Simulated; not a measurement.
**C₆H₆O₂: one molecule under many settings**

Aim: run C₆H₆O₂ under a spread of inputs, and see what each costs and gives.

The runs use an electronic-structure code, Gaussian basis; the settings change from run to run.

### Step 1. The molecule

The structure was relaxed beforehand with PBE0-D4 in a triple-zeta def2 set.

SMILES `Oc1ccccc1O`, 14 atoms, charge 0, spin multiplicity 1.

Atoms are counted from 1 here; the program's logs count them from 0.

Bond lengths: O1–C2 1.366 Å, O1–H9 0.960 Å, C2–C3 1.382 Å, C2–C7 1.396 Å, C3–C4 1.389 Å, C3–H10 1.086 Å, C4–C5 1.385 Å, C4–H11 1.083 Å, C5–C6 1.388 Å, C5–H12 1.083 Å, C6–C7 1.383 Å, C6–H13 1.083 Å, C7–O8 1.352 Å, O8–H14 0.964 Å. Angles: C2–O1–H9 109.9°, O1–C2–C3 124.3°, O1–C2–C7 115.3°, C3–C2–C7 120.4°, C2–C3–C4 119.9°, C2–C3–H10 119.6°, C4–C3–H10 120.5°, C3–C4–C5 119.8°, C3–C4–H11 119.7°, C5–C4–H11 120.5°, C4–C5–C6 120.3°, C4–C5–H12 120.2°, C6–C5–H12 119.5°, C5–C6–C7 120.2°, C5–C6–H13 121.4°, C7–C6–H13 118.4°, C2–C7–C6 119.4°, C2–C7–O8 120.4° and more.

### Step 2. wB97X-V/def2-mTZVP

Set apart from the defaults: density fitting with def2-universal-jkfit, the search for lower states set to off.

in.yaml

```yaml
crystal:
  periodic: [false, false, false]
  atoms:
    - {symbol: O, position_ang: [0.552260, -1.260614, 1.876071]}
    - {symbol: C, position_ang: [0.340875, -0.482509, 0.773173]}
    - {symbol: C, position_ang: [1.310081, 0.297862, 0.172576]}
    - {symbol: C, position_ang: [0.994160, 1.055620, -0.948392]}
    - {symbol: C, position_ang: [-0.292627, 1.024559, -1.458838]}
    - {symbol: C, position_ang: [-1.266610, 0.240448, -0.855592]}
    - {symbol: C, position_ang: [-0.957631, -0.515777, 0.260728]}
    - {symbol: O, position_ang: [-1.905354, -1.279935, 0.849489]}
    - {symbol: H, position_ang: [1.464888, -1.178870, 2.162726]}
    - {symbol: H, position_ang: [2.315973, 0.313558, 0.582330]}
    - {symbol: H, position_ang: [1.756950, 1.666010, -1.415782]}
    - {symbol: H, position_ang: [-0.546157, 1.612737, -2.332485]}
    - {symbol: H, position_ang: [-2.278882, 0.203162, -1.240132]}
    - {symbol: H, position_ang: [-1.500823, -1.725448, 1.602930]}
basis:
  gaussian: {orbitals: def2-mTZVP, fitting: {mean_field: def2-universal-jkfit}}
hamiltonian: {xc: {name: wB97X-V}}
scf: {lower_state_search: off}
output: {forces: true}
```

The run is started by

```sh
> dft run in.yaml --threads 2 --pin off --events-out ev --progress --plain --max-ram 22528MiB --backend cpu
```

The log of the run, shortened:

```text
Functional definition: wB97X-V
  name "wB97X-V"
  cite "Mardirossian & Head-Gordon, Phys. Chem. Chem. Phys. 16, 9904 (2014) doi:10.1039/C3CP54374A"
  cite "Becke, J. Chem. Phys. 107, 8554 (1997) doi:10.1063/1.475007"
  cite "Vydrov & Van Voorhis, J. Chem. Phys. 133, 244103 (2010) doi:10.1063/1.3521275"
[...]
      + integral(e_c_pw_opposite_spin*poly(b97_u_opposite, cos0, cos1)) + vv10(b, c)
[...]
712 factors; integrals over basis functions are off by at most 8.8e-1 eV
712 factors; integrals over basis functions are off by at most 1.2e-5 eV
[...]
mean field -10413.69497703 eV, -382.6962317498 hartree, gradient 5.2e-6 eV, S^2 0.000000; 0 other end points of the search recorded, 0 dependent functions left out
[...]
reference -10413.69497502 eV, -382.6962316761 hartree; 29, 29 occupied and 151, 151 virtual orbitals, 712 factors
Total energy: -10413.69497502 eV, -382.6962316761 hartree
Atom 0 at     0.552260    -1.260614     1.876071 Å, force    -0.108777    -0.279460     0.316442 eV/Å
Atom 1 at     0.340875    -0.482509     0.773173 Å, force    -0.054858     0.205435    -0.291230 eV/Å
Atom 2 at     1.310081     0.297862     0.172576 Å, force     0.096307    -0.018157     0.064967 eV/Å
Atom 3 at     0.994160     1.055620    -0.948392 Å, force     0.055342     0.070513    -0.068280 eV/Å
Atom 4 at    -0.292627     1.024559    -1.458838 Å, force     0.010705     0.082776    -0.102477 eV/Å
Atom 5 at    -1.266610     0.240448    -0.855592 Å, force    -0.120983    -0.032950    -0.008066 eV/Å
Atom 6 at    -0.957631    -0.515777     0.260728 Å, force     0.247835     0.218770    -0.178867 eV/Å
Atom 7 at    -1.905354    -1.279935     0.849489 Å, force    -0.407242    -0.202472     0.089284 eV/Å
Atom 8 at     1.464888    -1.178870     2.162726 Å, force     0.215967    -0.009067     0.104698 eV/Å
Atom 9 at     2.315973     0.313558     0.582330 Å, force     0.075096     0.005640     0.025453 eV/Å
Atom 10 at     1.756950     1.666010    -1.415782 Å, force     0.056122     0.045383    -0.035670 eV/Å
Atom 11 at    -0.546157     1.612737    -2.332485 Å, force    -0.017702     0.043328    -0.064098 eV/Å
Atom 12 at    -2.278882     0.203162    -1.240132 Å, force    -0.069001    -0.003791    -0.025093 eV/Å
Atom 13 at    -1.500823    -1.725448     1.602930 Å, force     0.021190    -0.125948     0.172935 eV/Å
Dipole moment:     0.480035     0.024655     0.174396 e Å
Checks for a lower state left out: stability, starts, cluster_reference, orbital_swaps, neighbouring_geometries, increment
```

Wall time 7 s (2 threads of AMD EPYC 7R13, shared host).

Largest force 0.463 eV/Å, dipole 2.46 D.

### Step 3. B3LYP5/6-31G*

This run has multiplicity 3, atoms shaken by 0.08 Å, a grid of angular degree 23.

in.yaml

```yaml
crystal:
  periodic: [false, false, false]
  atoms:
    - {symbol: O, position_ang: [0.548066, -1.201208, 2.018688]}
    - {symbol: C, position_ang: [0.203737, -0.507019, 0.813765]}
    - {symbol: C, position_ang: [1.227595, 0.283131, 0.250585]}
    - {symbol: C, position_ang: [1.056168, 1.096117, -0.801331]}
    - {symbol: C, position_ang: [-0.306776, 1.020770, -1.582493]}
    - {symbol: C, position_ang: [-1.325111, 0.141290, -0.801190]}
    - {symbol: C, position_ang: [-0.968618, -0.645069, 0.294851]}
    - {symbol: O, position_ang: [-1.912893, -1.272859, 0.773090]}
    - {symbol: H, position_ang: [1.341205, -1.267183, 2.297999]}
    - {symbol: H, position_ang: [2.370238, 0.386658, 0.580514]}
    - {symbol: H, position_ang: [1.878450, 1.561664, -1.441356]}
    - {symbol: H, position_ang: [-0.533487, 1.661512, -2.296005]}
    - {symbol: H, position_ang: [-1.974348, 0.238601, -1.151445]}
    - {symbol: H, position_ang: [-1.443198, -1.629300, 1.756372]}
basis:
  gaussian: {orbitals: "6-31G*", final_grid: {core_spheres: 8, valence_spheres: 7, degree: 23}}
magnetization: {spin_polarized: true, initial_magnetization: 2}
hamiltonian: {xc: {name: B3LYP5}}
output: {forces: true}
```

Launched as before.

The log of the run, shortened:

```text
Functional definition: B3LYP5
  name "B3LYP5"
  cite "Stephens, Devlin, Chabalowski & Frisch, J. Phys. Chem. 98, 11623 (1994) doi:10.1021/j100096a001"
  cite "Becke, Phys. Rev. A 38, 3098 (1988) doi:10.1103/PhysRevA.38.3098"
  cite "Lee, Yang & Parr, Phys. Rev. B 37, 785 (1988) doi:10.1103/PhysRevB.37.785"
  cite "Vosko, Wilk & Nusair, Can. J. Phys. 58, 1200 (1980) doi:10.1139/p80-159"
[...]
1309 factors; integrals over basis functions are off by at most 8.8e-4 eV
[...]
mean field -10395.65492981 eV, -382.0332722424 hartree, gradient 1.4e-5 eV, S^2 2.023230; 2 other end points of the search recorded, 0 dependent functions left out
[...]
reference -10395.65510197 eV, -382.0332785694 hartree; 30, 28 occupied and 102, 104 virtual orbitals, 1309 factors
Total energy: -10395.65510197 eV, -382.0332785694 hartree
[...]
Atom 4 at    -0.306776     1.020770    -1.582493 Å, force     3.926504    -3.660234     6.390492 eV/Å
Atom 5 at    -1.325111     0.141290    -0.801190 Å, force    32.362225    -2.645498    13.993069 eV/Å
Atom 6 at    -0.968618    -0.645069     0.294851 Å, force    -1.177903     4.487928    -6.368781 eV/Å
Atom 7 at    -1.912893    -1.272859     0.773090 Å, force    -3.376551    -6.305136     8.253220 eV/Å
Atom 8 at     1.341205    -1.267183     2.297999 Å, force     9.443521    -0.160938     2.363870 eV/Å
Atom 9 at     2.370238     0.386658     0.580514 Å, force    -2.680762    -1.093280     0.174667 eV/Å
Atom 10 at     1.878450     1.561664    -1.441356 Å, force    -0.772724    -0.436415     1.588494 eV/Å
Atom 11 at    -0.533487     1.661512    -2.296005 Å, force    -1.315390     2.954076    -3.376053 eV/Å
Atom 12 at    -1.974348     0.238601    -1.151445 Å, force   -32.625104     3.416166   -15.675420 eV/Å
Atom 13 at    -1.443198    -1.629300     1.756372 Å, force    -2.400143     0.783727    -3.405423 eV/Å
Dipole moment:     0.426622    -0.057573     0.261146 e Å
```

Wall time 7.5 s (2 threads of AMD EPYC 7R13, shared host).

Largest force 36.356 eV/Å, dipole 2.42 D, ⟨S²⟩ 2.023.

### Step 4. wB97/def2-TZVPD

Set apart from the defaults: charge -1, multiplicity 2, relativity set to none.

in.yaml

```yaml
crystal:
  periodic: [false, false, false]
  atoms:
    - {symbol: O, position_ang: [0.552260, -1.260614, 1.876071]}
    - {symbol: C, position_ang: [0.340875, -0.482509, 0.773173]}
    - {symbol: C, position_ang: [1.310081, 0.297862, 0.172576]}
    - {symbol: C, position_ang: [0.994160, 1.055620, -0.948392]}
    - {symbol: C, position_ang: [-0.292627, 1.024559, -1.458838]}
    - {symbol: C, position_ang: [-1.266610, 0.240448, -0.855592]}
    - {symbol: C, position_ang: [-0.957631, -0.515777, 0.260728]}
    - {symbol: O, position_ang: [-1.905354, -1.279935, 0.849489]}
    - {symbol: H, position_ang: [1.464888, -1.178870, 2.162726]}
    - {symbol: H, position_ang: [2.315973, 0.313558, 0.582330]}
    - {symbol: H, position_ang: [1.756950, 1.666010, -1.415782]}
    - {symbol: H, position_ang: [-0.546157, 1.612737, -2.332485]}
    - {symbol: H, position_ang: [-2.278882, 0.203162, -1.240132]}
    - {symbol: H, position_ang: [-1.500823, -1.725448, 1.602930]}
basis:
  gaussian: {orbitals: def2-TZVPD}
total_charge: -1
magnetization: {spin_polarized: true, initial_magnetization: 1}
hamiltonian: {xc: {name: wB97}, pseudopotentials: {relativity: none}}
output: {forces: true}
```

The run is started by

```sh
> dft run in.yaml --threads 2 --pin off --events-out ev --progress --plain --max-ram 22528MiB --backend cuda --devices 0, --max-vram 18GiB
```

The log of the run, shortened:

```text
Functional definition: wB97
  name "wB97"
  cite "Chai & Head-Gordon, J. Chem. Phys. 128, 084106 (2008) doi:10.1063/1.2834918"
  cite "Becke, J. Chem. Phys. 107, 8554 (1997) doi:10.1063/1.475007"
[...]
  # The coefficients of nought are those of the uniform gas.
[...]
      + integral(e_c_pw_opposite_spin*poly(b97_u_opposite, 1, cos1, cos2, cos3, cos4))
1718 factors; their error is unknown
729 factors; integrals over basis functions are off by at most 1.9e-5 eV
[...]
a density is far from that of the atoms, so the factors are made again for it
2522 factors; integrals over basis functions are off by at most 8.3e-4 eV
775 factors; integrals over basis functions are off by at most 1.5e-5 eV
mean field -10414.55122691 eV, -382.7276983525 hartree, gradient 2.3e-5 eV, S^2 0.750765; 0 other end points of the search recorded, 0 dependent functions left out
[...]
Atom 4 at    -0.292627     1.024559    -1.458838 Å, force     0.009376     0.147312    -0.187216 eV/Å
Atom 5 at    -1.266610     0.240448    -0.855592 Å, force    -0.137369    -0.150382     0.138188 eV/Å
Atom 6 at    -0.957631    -0.515777     0.260728 Å, force     0.132442     0.363397    -0.416800 eV/Å
Atom 7 at    -1.905354    -1.279935     0.849489 Å, force    -0.373223    -0.130554     0.010190 eV/Å
Atom 8 at     1.464888    -1.178870     2.162726 Å, force     0.937542    -0.167007     0.619645 eV/Å
Atom 9 at     2.315973     0.313558     0.582330 Å, force    -0.132279    -0.079567     0.047829 eV/Å
Atom 10 at     1.756950     1.666010    -1.415782 Å, force     0.073335     0.052876    -0.038048 eV/Å
Atom 11 at    -0.546157     1.612737    -2.332485 Å, force    -0.008145     0.067675    -0.091637 eV/Å
Atom 12 at    -2.278882     0.203162    -1.240132 Å, force    -0.085284     0.017028    -0.059218 eV/Å
Atom 13 at    -1.500823    -1.725448     1.602930 Å, force     0.207727    -0.112940     0.235531 eV/Å
Dipole moment:    -1.290683     1.120461    -2.011596 e Å
```

Run time: 22 s. Hardware: 1 × H100 (card shared with other runs) with 2 threads of AMD EPYC 7R13, shared host; peak host memory 1.1 GiB.

Largest force 1.364 eV/Å, ⟨S²⟩ 0.751.

### Step 5. revPBE0/def2-TZVPD

Options: unrestricted orbitals, D4 dispersion, the search for lower states set to full.

in.yaml: that of step 4 with these lines changed.

```diff
@@ -19,5 +19,5 @@
   gaussian: {orbitals: def2-TZVPD}
-total_charge: -1
-magnetization: {spin_polarized: true, initial_magnetization: 1}
-hamiltonian: {xc: {name: wB97}, pseudopotentials: {relativity: none}}
+magnetization: {spin_polarized: true, initial_magnetization: 0}
+hamiltonian: {xc: {name: revPBE0}, dispersion: d4}
+scf: {lower_state_search: full}
 output: {forces: true}
```

The command is unchanged.

The log of the run, shortened:

```text
Functional definition: revPBE0
  name "revPBE0"
  cite "Zhang & Yang, Phys. Rev. Lett. 80, 890 (1998) doi:10.1103/PhysRevLett.80.890"
  cite "Adamo & Barone, J. Chem. Phys. 110, 6158 (1999) doi:10.1063/1.478522"
  cite "Perdew, Burke & Ernzerhof, Phys. Rev. Lett. 77, 3865 (1996) doi:10.1103/PhysRevLett.77.3865"
[...]
1718 factors; their error is unknown
[...]
mean field -10412.97783507 eV, -382.6698772690 hartree, gradient 1.1e-5 eV, S^2 0.000000; 0 other end points of the search recorded, 0 dependent functions left out
[...]
reference -10412.97789001 eV, -382.6698792881 hartree; 29, 29 occupied and 327, 327 virtual orbitals, 1718 factors
Total energy: -10413.85131491 eV, -382.7019770610 hartree
Atom 0 at     0.552260    -1.260614     1.876071 Å, force     0.061128    -0.079546     0.129873 eV/Å
[...]
Atom 4 at    -0.292627     1.024559    -1.458838 Å, force    -0.042267     0.056041    -0.090527 eV/Å
Atom 5 at    -1.266610     0.240448    -0.855592 Å, force    -0.108382     0.001036    -0.046805 eV/Å
Atom 6 at    -0.957631    -0.515777     0.260728 Å, force     0.068687     0.036296    -0.018429 eV/Å
Atom 7 at    -1.905354    -1.279935     0.849489 Å, force    -0.124432    -0.108769     0.088531 eV/Å
Atom 8 at     1.464888    -1.178870     2.162726 Å, force     0.001678    -0.005234     0.007060 eV/Å
Atom 9 at     2.315973     0.313558     0.582330 Å, force     0.005489     0.001058     0.001691 eV/Å
Atom 10 at     1.756950     1.666010    -1.415782 Å, force     0.010180     0.007686    -0.006303 eV/Å
Atom 11 at    -0.546157     1.612737    -2.332485 Å, force    -0.003391     0.007116    -0.010830 eV/Å
Atom 12 at    -2.278882     0.203162    -1.240132 Å, force    -0.005598     0.004933    -0.009298 eV/Å
Atom 13 at    -1.500823    -1.725448     1.602930 Å, force    -0.039078    -0.005396    -0.009909 eV/Å
Dipole moment:     0.448181    -0.002163     0.195625 e Å
```

Wall time 3.6 s (1 × H100 (card shared with other runs) with 2 threads of AMD EPYC 7R13, shared host); peak host memory 0.99 GiB.

Largest force 0.187 eV/Å, dipole 2.35 D, ⟨S²⟩ 0.000.

### Step 6. CCSD/x2c-TZVPPall

This run has charge +1, multiplicity 2, density fitting with cc-pVTZ-jkfit, finite nuclei, 2 DIIS vectors, the search for lower states set to off.

in.yaml: that of step 5 with these lines changed.

```diff
@@ -18,6 +18,7 @@
 basis:
-  gaussian: {orbitals: def2-TZVPD}
-magnetization: {spin_polarized: true, initial_magnetization: 0}
-hamiltonian: {xc: {name: revPBE0}, dispersion: d4}
-scf: {lower_state_search: full}
-output: {forces: true}
+  gaussian: {orbitals: x2c-TZVPPall, fitting: {mean_field: cc-pVTZ-jkfit}, nuclear_model: gaussian}
+total_charge: 1
+magnetization: {spin_polarized: true, initial_magnetization: 1}
+hamiltonian: {xc: {name: HF}}
+correlation: {method: ccsd, diis_vectors: 2}
+scf: {lower_state_search: off}
```

The command is unchanged.

The log of the run, shortened:

```text
Functional definition: HF
  name "HF"
  cite "Fock, Z. Phys. 61, 126 (1930) doi:10.1007/BF01340294"
  parent pbe
[...]
812 factors; integrals over basis functions are off by at most 6.8e-1 eV
[...]
mean field -10354.01111203 eV, -380.5028901664 hartree, gradient 1.7e-6 eV, S^2 0.924184; 0 other end points of the search recorded, 0 dependent functions left out
8 core orbitals not correlated: weight in the atoms' cores, before any rotation towards them, 1.000 or more for the frozen orbitals, at most 0.000 for the correlated occupied ones
reference -10354.01111203 eV, -380.5028901664 hartree; 21, 20 occupied and 303, 304 virtual orbitals, 812 factors
second order -36.92205163 eV of doubles, -0.00000000 eV of singles
cycle   1  -36.70119686 eV  change    2.2e-1 eV  update   1.6e-1
[...]
cycle  29  -37.99246097 eV  change   -1.8e-5 eV  update   2.9e-5
Total energy: -10392.00357300 eV, -381.8990873549 hartree
Relativity: scalar
Checks for a lower state left out: stability, starts, cluster_reference, orbital_swaps, neighbouring_geometries, increment
```

Wall time 27 s (1 × H100 (card shared with other runs) with 2 threads of AMD EPYC 7R13, shared host); peak host memory 0.84 GiB.

⟨S²⟩ 0.924, T1 0.027. The spin excess of 0.17 shows a contaminated determinant.

### Step 7. CAM-B3LYP/cc-pVTZ

Set apart from the defaults: atoms shaken by 0.15 Å.

in.yaml

```yaml
crystal:
  periodic: [false, false, false]
  atoms:
    - {symbol: O, position_ang: [0.417435, -0.984439, 1.749363]}
    - {symbol: C, position_ang: [0.460394, -0.391879, 0.614775]}
    - {symbol: C, position_ang: [1.432687, 0.601136, 0.081048]}
    - {symbol: C, position_ang: [1.090927, 1.139989, -1.053729]}
    - {symbol: C, position_ang: [-0.274366, 0.958314, -1.359917]}
    - {symbol: C, position_ang: [-1.415550, 0.310778, -1.044864]}
    - {symbol: C, position_ang: [-0.921993, -0.479239, 0.209600]}
    - {symbol: O, position_ang: [-1.980052, -1.125818, 0.937607]}
    - {symbol: H, position_ang: [1.135037, -1.128797, 2.309354]}
    - {symbol: H, position_ang: [2.144595, 0.150771, 0.801363]}
    - {symbol: H, position_ang: [1.818176, 1.618938, -1.560905]}
    - {symbol: H, position_ang: [-0.467162, 1.797651, -2.231850]}
    - {symbol: H, position_ang: [-2.345119, 0.315569, -1.300973]}
    - {symbol: H, position_ang: [-1.612167, -1.758028, 1.754160]}
basis:
  gaussian: {orbitals: cc-pVTZ}
hamiltonian: {xc: {name: CAM-B3LYP}}
output: {forces: true}
```

Same command.

The log of the run, shortened:

```text
Functional definition: CAM-B3LYP
  name "CAM-B3LYP"
  cite "Yanai, Tew & Handy, Chem. Phys. Lett. 393, 51 (2004) doi:10.1016/j.cplett.2004.06.011"
  cite "Iikura, Tsuneda, Yanai & Hirao, J. Chem. Phys. 115, 3540 (2001) doi:10.1063/1.1383587"
  cite "Becke, Phys. Rev. A 38, 3098 (1988) doi:10.1103/PhysRevA.38.3098"
  cite "Lee, Yang & Parr, Phys. Rev. B 37, 785 (1988) doi:10.1103/PhysRevB.37.785"
  cite "Vosko, Wilk & Nusair, Can. J. Phys. 58, 1200 (1980) doi:10.1139/p80-159"
[...]
  # Exact exchange under (alpha + beta erf(omega r))/r, Becke's under what is left of 1/r.
[...]
1678 factors; their error is unknown
414 factors; integrals over basis functions are off by at most 1.1e-5 eV
[...]
mean field -10407.02355905 eV, -382.4510616611 hartree, gradient 4.8e-5 eV, S^2 0.000000; 0 other end points of the search recorded, 0 dependent functions left out
[...]
Atom 4 at    -0.274366     0.958314    -1.359917 Å, force    -1.127720     6.017274    -7.416238 eV/Å
Atom 5 at    -1.415550     0.310778    -1.044864 Å, force     9.599831    -3.191614     7.690207 eV/Å
Atom 6 at    -0.921993    -0.479239     0.209600 Å, force    -2.518037     0.978470    -2.531999 eV/Å
Atom 7 at    -1.980052    -1.125818     0.937607 Å, force     3.399250    -1.550620     1.722043 eV/Å
Atom 8 at     1.135037    -1.128797     2.309354 Å, force     2.266271    -0.024867     0.821044 eV/Å
Atom 9 at     2.144595     0.150771     0.801363 Å, force     2.080492     2.339443    -1.312915 eV/Å
Atom 10 at     1.818176     1.618938    -1.560905 Å, force     1.336760     2.113281    -2.273155 eV/Å
Atom 11 at    -0.467162     1.797651    -2.231850 Å, force     0.180539    -2.182673     1.499902 eV/Å
Atom 12 at    -2.345119     0.315569    -1.300973 Å, force    -5.203365     0.452721    -1.941243 eV/Å
Atom 13 at    -1.612167    -1.758028     1.754160 Å, force    -0.936656     2.804756    -3.440990 eV/Å
Dipole moment:     0.429180    -0.181296     0.386139 e Å
```

It took 3.5 s on 1 × H100 (card shared with other runs) with 2 threads of AMD EPYC 7R13, shared host; peak host memory 0.94 GiB.

Largest force 12.708 eV/Å, dipole 2.91 D.

[end of part 1 of 2]
